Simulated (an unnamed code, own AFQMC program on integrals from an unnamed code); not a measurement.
# The nitrogen atom (quartet): quantum Monte Carlo beside coupled cluster, def2-SVP, part 2 of 2

unnamed code, Gaussian basis, and an in-house AFQMC program on its integrals; all values are calculated; def2-SVP, frozen cores.

## (11) Full CI (sextet)

in.yaml reads:

```yaml
crystal:
  periodic: [false, false, false]
  atoms:
    - {symbol: N, position_ang: [0.000000, 0.000000, 0.000000]}
basis:
  gaussian: {orbitals: def2-SVP}
magnetization: {spin_polarized: false, initial_magnetization: 5}
correlation: {method: fci, electrons: outside_noble_gas}
```

Launch:

```
dft run in.yaml --threads 1 --pin off --events-out ev --progress --plain --max-ram 24576MiB --backend cuda --devices 0, --max-vram 18GiB
```

Output, cut to the lines that bear on the results:

```text
Functional definition: HF
  name "HF"
  cite "Fock, Z. Phys. 61, 126 (1930) doi:10.1007/BF01340294"
  parent pbe
[...]
91 factors; integrals over basis functions are off by at most 7.2e-8 eV
[...]
a density is far from that of the atoms, so the factors are made again for it
92 factors; integrals over basis functions are off by at most 7.2e-8 eV
[...]
mean field -1454.13268622 eV, -53.4383905719 hartree, gradient 2.5e-7 eV, S^2 8.750000; 1 other end points of the search recorded, 0 dependent functions left out
1 core orbitals not correlated: weight in the atoms' cores, before any rotation towards them, 1.000 or more for the frozen orbitals, at most 0.000 for the correlated occupied ones
reference -1454.13268622 eV, -53.4383905719 hartree; 5, 0 occupied and 8, 13 virtual orbitals, 92 factors
state -1454.99798841 eV, -53.4701898410 hartree
Total energy: -1454.99798841 eV, -53.4701898410 hartree
```

It took 4.9 s on 1 × NVIDIA H100 80GB HBM3 with 1 thread of AMD EPYC 7R13 (Zen 3), shared host.

From the report: 168 determinants, symmetry Au.

## (12) CCSDT(Q) on UHF

in.yaml reads:

```yaml
crystal:
  periodic: [false, false, false]
  atoms:
    - {symbol: N, position_ang: [0.000000, 0.000000, 0.000000]}
basis:
  gaussian: {orbitals: def2-SVP}
magnetization: {spin_polarized: true, initial_magnetization: 3}
correlation: {method: ccsdt_q, electrons: outside_noble_gas}
```

Launched as before.

Output, cut to the lines that bear on the results:

```text
Functional definition: HF
  name "HF"
  cite "Fock, Z. Phys. 61, 126 (1930) doi:10.1007/BF01340294"
  parent pbe
[...]
91 factors; integrals over basis functions are off by at most 7.2e-8 eV
[...]
mean field -1478.57238682 eV, -54.3365330033 hartree, gradient 7.6e-7 eV, S^2 3.756787; 0 other end points of the search recorded, 0 dependent functions left out
1 core orbitals not correlated: weight in the atoms' cores, before any rotation towards them, 1.000 or more for the frozen orbitals, at most 0.000 for the correlated occupied ones
reference -1478.57238682 eV, -54.3365330033 hartree; 4, 1 occupied and 9, 12 virtual orbitals, 91 factors
second order -1.89358628 eV of doubles, -0.00000000 eV of singles
cycle   1  -2.21453028 eV  change   -3.2e-1 eV  update   2.8e-2
[...]
cycle   9  -2.32200535 eV  change    3.0e-7 eV  update   3.0e-8
perturbative correction -0.00070418 eV, -0.0000258782 hartree
Total energy: -1480.89509636 eV, -54.4218910043 hartree
```

It took 14 s on 1 × NVIDIA H100 80GB HBM3 with 1 thread of AMD EPYC 7R13 (Zen 3), shared host.

From the report: ⟨S²⟩ of the determinant 3.757 (pure quartet: 3.75); correlation -2.3227 eV; T1 0.004; largest double amplitude 0.04.

## (13) CCSDTQ on UHF

in.yaml: that of step 12 with these lines changed.

```diff
@@ -7,2 +7,2 @@
 magnetization: {spin_polarized: true, initial_magnetization: 3}
-correlation: {method: ccsdt_q, electrons: outside_noble_gas}
+correlation: {method: ccsdtq, electrons: outside_noble_gas}
```

Same command.

Output, cut to the lines that bear on the results:

```text
Functional definition: HF
  name "HF"
  cite "Fock, Z. Phys. 61, 126 (1930) doi:10.1007/BF01340294"
  parent pbe
[...]
91 factors; integrals over basis functions are off by at most 7.2e-8 eV
[...]
mean field -1478.57238682 eV, -54.3365330033 hartree, gradient 7.6e-7 eV, S^2 3.756787; 0 other end points of the search recorded, 0 dependent functions left out
1 core orbitals not correlated: weight in the atoms' cores, before any rotation towards them, 1.000 or more for the frozen orbitals, at most 0.000 for the correlated occupied ones
reference -1478.57238682 eV, -54.3365330033 hartree; 4, 1 occupied and 9, 12 virtual orbitals, 91 factors
second order -1.89358628 eV of doubles, -0.00000000 eV of singles
cycle   1  -2.21453028 eV  change   -3.2e-1 eV  update   2.8e-2
[...]
cycle   9  -2.32287658 eV  change    2.5e-7 eV  update   6.3e-8
Total energy: -1480.89526340 eV, -54.4218971432 hartree
```

Wall time 23 s (1 × NVIDIA H100 80GB HBM3 with 1 thread of AMD EPYC 7R13 (Zen 3), shared host).

From the report: ⟨S²⟩ of the determinant 3.757 (pure quartet: 3.75); correlation -2.3229 eV; T1 0.004; largest double amplitude 0.04.

## (14) Phaseless AFQMC, CISD trial on UHF

It reads the integrals that the CCSD(T) run on this determinant wrote.

Launch:

```
afqmc ham --method phaseless --trial cisd --walkers 4000 --populations 20 --least-time 60 --time-step 0.005 --steps-per-block 50 --equilibration-blocks 28 --max-blocks 4000 --target-error 8e-05 --factor-cut 1e-05 --start spin_pure --seed 7862 --release-times 0.24,0.5,1,1.5 --release-step 0.02 --release-every 3 --taylor-order 6
```

Output:

```text
orbitals 13  electrons 4 1  factors 69 of 70
reference energy -54.33653280 Eh
CCSD correlation -0.08447071 Eh in 8 cycles, weight of the determinant in the CISD state 0.9725
energy of the start -54.420980 Eh
 block  time / (1/Eh)  mean weight  energy / Eh
     1     0.250  1.0001  -54.421081
     2     0.500  0.9999  -54.421390
     3     0.750  0.9998  -54.421607
     4     1.000  1.0000  -54.421762
     5     1.250  0.9998  -54.421861
     6     1.500  1.0002  -54.421869
     7     1.750  0.9998  -54.421999
     8     2.000  1.0002  -54.421940
     9     2.250  1.0000  -54.421805
    10     2.500  0.9999  -54.421852
    11     2.750  0.9999  -54.421897
    12     3.000  0.9999  -54.421890
    13     3.250  0.9999  -54.421854
    14     3.500  0.9999  -54.421862
    15     3.750  1.0001  -54.421854
    16     4.000  0.9999  -54.421800
    17     4.250  1.0000  -54.421861
    18     4.500  0.9999  -54.421924
    19     4.750  1.0001  -54.421787
    20     5.000  1.0000  -54.421817
    21     5.250  1.0000  -54.421856
    22     5.500  1.0001  -54.421920
    23     5.750  0.9999  -54.421834
    24     6.000  0.9999  -54.421990
    25     6.250  1.0000  -54.421799
    26     6.500  0.9999  -54.421864
    27     6.750  1.0001  -54.421840
    28     7.000  0.9999  -54.421833
    29     7.250  1.0001  -54.421856
    30     7.500  0.9999  -54.421885
    31     7.750  1.0002  -54.421875
    32     8.000  0.9995  -54.421835
    33     8.250  1.0000  -54.421887
    34     8.500  0.9999  -54.421836
    35     8.750  0.9999  -54.421768
    36     9.000  0.9998  -54.421777
    37     9.250  1.0001  -54.421760
    38     9.500  1.0001  -54.421832
    39     9.750  0.9999  -54.421808
    40    10.000  0.9999  -54.421820
    41    10.250  1.0001  -54.421938
    42    10.500  1.0000  -54.421828
    43    10.750  1.0000  -54.421826
    44    11.000  1.0001  -54.421860
    45    11.250  1.0000  -54.421924
    46    11.500  1.0000  -54.421857
    47    11.750  0.9998  -54.421956
    48    12.000  0.9999  -54.421928
    49    12.250  1.0001  -54.421866
    50    12.500  1.0001  -54.421865
    51    12.750  0.9999  -54.421879
    52    13.000  1.0002  -54.421880
    53    13.250  1.0001  -54.421828
    54    13.500  1.0001  -54.421739
    55    13.750  0.9999  -54.421830
    56    14.000  1.0000  -54.421762
    57    14.250  1.0000  -54.421777
    58    14.500  1.0000  -54.421811
    59    14.750  0.9999  -54.421917
    60    15.000  1.0000  -54.421851
    61    15.250  0.9999  -54.421834
    62    15.500  0.9998  -54.421946
    63    15.750  1.0000  -54.421943
    64    16.000  1.0000  -54.421858
    65    16.250  0.9998  -54.421871
    66    16.500  0.9999  -54.421880
    67    16.750  1.0000  -54.421962
    68    17.000  0.9998  -54.421853
    69    17.250  0.9999  -54.421926
    70    17.500  0.9998  -54.421856
    71    17.750  0.9999  -54.421851
    72    18.000  0.9999  -54.421849
    73    18.250  1.0001  -54.421896
    74    18.500  0.9999  -54.422122
    75    18.750  0.9999  -54.422006
    76    19.000  0.9999  -54.421981
    77    19.250  0.9999  -54.421852
    78    19.500  1.0002  -54.421921
error from the spread of 20 populations
released: time / (1/Eh)  energy / Eh  error  mean overlap
  0.24  -54.421873  0.000010  1.0014
  0.50  -54.421898  0.000010  1.0003
  1.00  -54.421887  0.000008  1.0029
  1.50  -54.421883  0.000010  1.0045
energy -54.421869 +/- 0.000016 Eh
```

Energy -1480.8945 ± 0.0004 eV. Caveats: constraint bias not in the error.

## (15) Phaseless AFQMC, single-determinant trial on UHF

It reads the integrals that the CCSD(T) run on this determinant wrote.

Launch:

```
afqmc ham --method phaseless --trial hf --walkers 4000 --populations 20 --least-time 40 --time-step 0.005 --steps-per-block 20 --equilibration-blocks 112 --max-blocks 4000 --target-error 0.00042 --factor-cut 1e-05 --start spin_pure --seed 6000 --taylor-order 6
```

Output:

```text
orbitals 13  electrons 4 1  factors 69 of 70
reference energy -54.33653280 Eh
CCSD correlation -0.08447071 Eh in 8 cycles, weight of the determinant in the CISD state 0.9725
energy of the start -54.336672 Eh
 block  time / (1/Eh)  mean weight  energy / Eh
     1     0.100  1.0003  -54.360005
     2     0.200  1.0008  -54.376710
     3     0.300  1.0008  -54.389338
     4     0.400  1.0005  -54.397918
     5     0.500  1.0005  -54.403474
     6     0.600  1.0004  -54.407536
     7     0.700  1.0007  -54.411891
     8     0.800  1.0006  -54.413525
     9     0.900  1.0000  -54.417358
    10     1.000  1.0003  -54.418534
    13     1.300  1.0001  -54.419438
    17     1.700  1.0000  -54.418462
    21     2.100  1.0000  -54.423761
    25     2.500  1.0001  -54.421006
    29     2.900  1.0000  -54.420295
    33     3.300  0.9999  -54.420123
    37     3.700  1.0000  -54.420308
    41     4.100  1.0000  -54.422670
    45     4.500  1.0001  -54.422701
    49     4.900  0.9997  -54.419390
    53     5.300  0.9999  -54.420285
    57     5.700  0.9998  -54.420783
    61     6.100  0.9998  -54.420878
    65     6.500  1.0001  -54.422546
    69     6.900  1.0001  -54.423070
    73     7.300  1.0000  -54.422249
    77     7.700  0.9999  -54.422087
    81     8.100  1.0002  -54.421232
    85     8.500  1.0001  -54.421009
    89     8.900  1.0003  -54.421538
    93     9.300  0.9999  -54.422258
    97     9.700  1.0001  -54.420843
   101    10.100  1.0001  -54.418603
   105    10.500  1.0001  -54.420630
   109    10.900  0.9998  -54.419579
   113    11.300  1.0002  -54.421806
   117    11.700  1.0002  -54.422869
   121    12.100  1.0003  -54.422141
   125    12.500  1.0001  -54.420147
   129    12.900  0.9996  -54.420486
   133    13.300  1.0000  -54.421497
   137    13.700  0.9999  -54.421513
   141    14.100  0.9999  -54.421435
   145    14.500  1.0000  -54.421609
   149    14.900  0.9999  -54.420840
   153    15.300  1.0000  -54.420684
   157    15.700  1.0002  -54.420951
   161    16.100  1.0001  -54.421124
   165    16.500  1.0000  -54.422079
   169    16.900  1.0003  -54.421993
   173    17.300  0.9999  -54.420721
   177    17.700  1.0000  -54.422960
   181    18.100  0.9996  -54.423883
   185    18.500  0.9999  -54.423631
   189    18.900  1.0000  -54.421202
error from the spread of 20 populations
energy -54.421627 +/- 0.000352 Eh
```

Energy -1480.8879 ± 0.0096 eV. Caveats: constraint bias not in the error.

## (16) Free-projection AFQMC, CISD trial on UHF

It reads the integrals that the CCSD(T) run on this determinant wrote.

Launch:

```
afqmc ham --method free --trial cisd --walkers 4000 --time-step 0.03 --max-blocks 4000 --target-error 0.00017 --factor-cut 1e-05 --seed 320 --times 0,0.3,0.6,1.2,1.8,2.4,3.6,4.8,6 --taylor-order 8
```

Output:

```text
orbitals 13  electrons 4 1  factors 69 of 70
reference energy -54.33653280 Eh
CCSD correlation -0.08447071 Eh in 8 cycles, weight of the determinant in the CISD state 0.9725
repeat  energy at the last time / Eh  error
    10  -54.421942  0.000020
    20  -54.421909  0.000015
    30  -54.421899  0.000013
time / (1/Eh)  energy / Eh  error  mean overlap
  0.00  -54.421006  0.000002  1.0283
  0.30  -54.421698  0.000004  1.0279
  0.60  -54.421843  0.000004  1.0269
  1.20  -54.421896  0.000006  1.0260
  1.80  -54.421904  0.000006  1.0253
  2.40  -54.421899  0.000006  1.0256
  3.60  -54.421908  0.000007  1.0261
  4.80  -54.421898  0.000009  1.0257
  6.00  -54.421896  0.000013  1.0254
energy -54.421896 +/- 0.000013 Eh
```

Energy -1480.8952 ± 0.0004 eV. Caveats: remainder of the start not in the error.

## (17) All levels side by side

The full CI on restricted orbitals is not used as the yardstick for these unrestricted rows.

On the UHF determinant, counted from CCSDTQ (a yardstick, not exact):

| level | energy (eV) | from CCSDTQ (kcal/mol) | statistical error (kcal/mol) |
| --- | --- | --- | --- |
| HF | -1478.5724 | +53.57 |  |
| MP2 | -1480.4659 | +9.90 |  |
| CCSD | -1480.8709 | +0.56 |  |
| CCSD(T) | -1480.8904 | +0.11 |  |
| CCSDT(Q) | -1480.8951 | 0.00 |  |
| CCSDTQ | -1480.8953 | 0.00 |  |
| Phaseless AFQMC, CISD trial, step 0.005, 4000 walkers | -1480.8945 | +0.02 | 0.01 |
| Phaseless AFQMC, single-determinant trial, step 0.005, 4000 walkers | -1480.8879 | +0.17 | 0.22 |
| Free-projection AFQMC, CISD trial, step 0.03, 4000 walkers | -1480.8952 | 0.00 | 0.01 |

The functionals' totals stand on their own zeros and serve differences with other points: PBE -1482.111 eV; r2SCAN -1483.440 eV; PBE0 -1482.449 eV; B3LYP -1484.049 eV; wB97M-V -1483.712 eV; B2PLYP -1482.896 eV.

## (18) Results

The summary covers parts 1 to 2.

| quantity | value |
| --- | --- |
| CCSD(T) on UHF from CCSDTQ | +0.11 kcal/mol |
| Phaseless AFQMC, CISD trial on UHF from CCSDTQ | +0.02 ± 0.01 kcal/mol |
| Phaseless AFQMC, single-determinant trial on UHF from CCSDTQ | +0.17 ± 0.22 kcal/mol |
| Free-projection AFQMC, CISD trial on UHF from CCSDTQ | 0.00 ± 0.01 kcal/mol |

On UHF the phaseless walk with the CISD trial lies +0.02 kcal/mol from CCSDTQ, within three error bars. Free projection has no constraint; at the last time it gives 0.00 ± 0.01 kcal/mol, and from a start that isn't spin pure other spins can mix in. Error bars are statistical and leave out the constraint, the time step and what remains of the start.
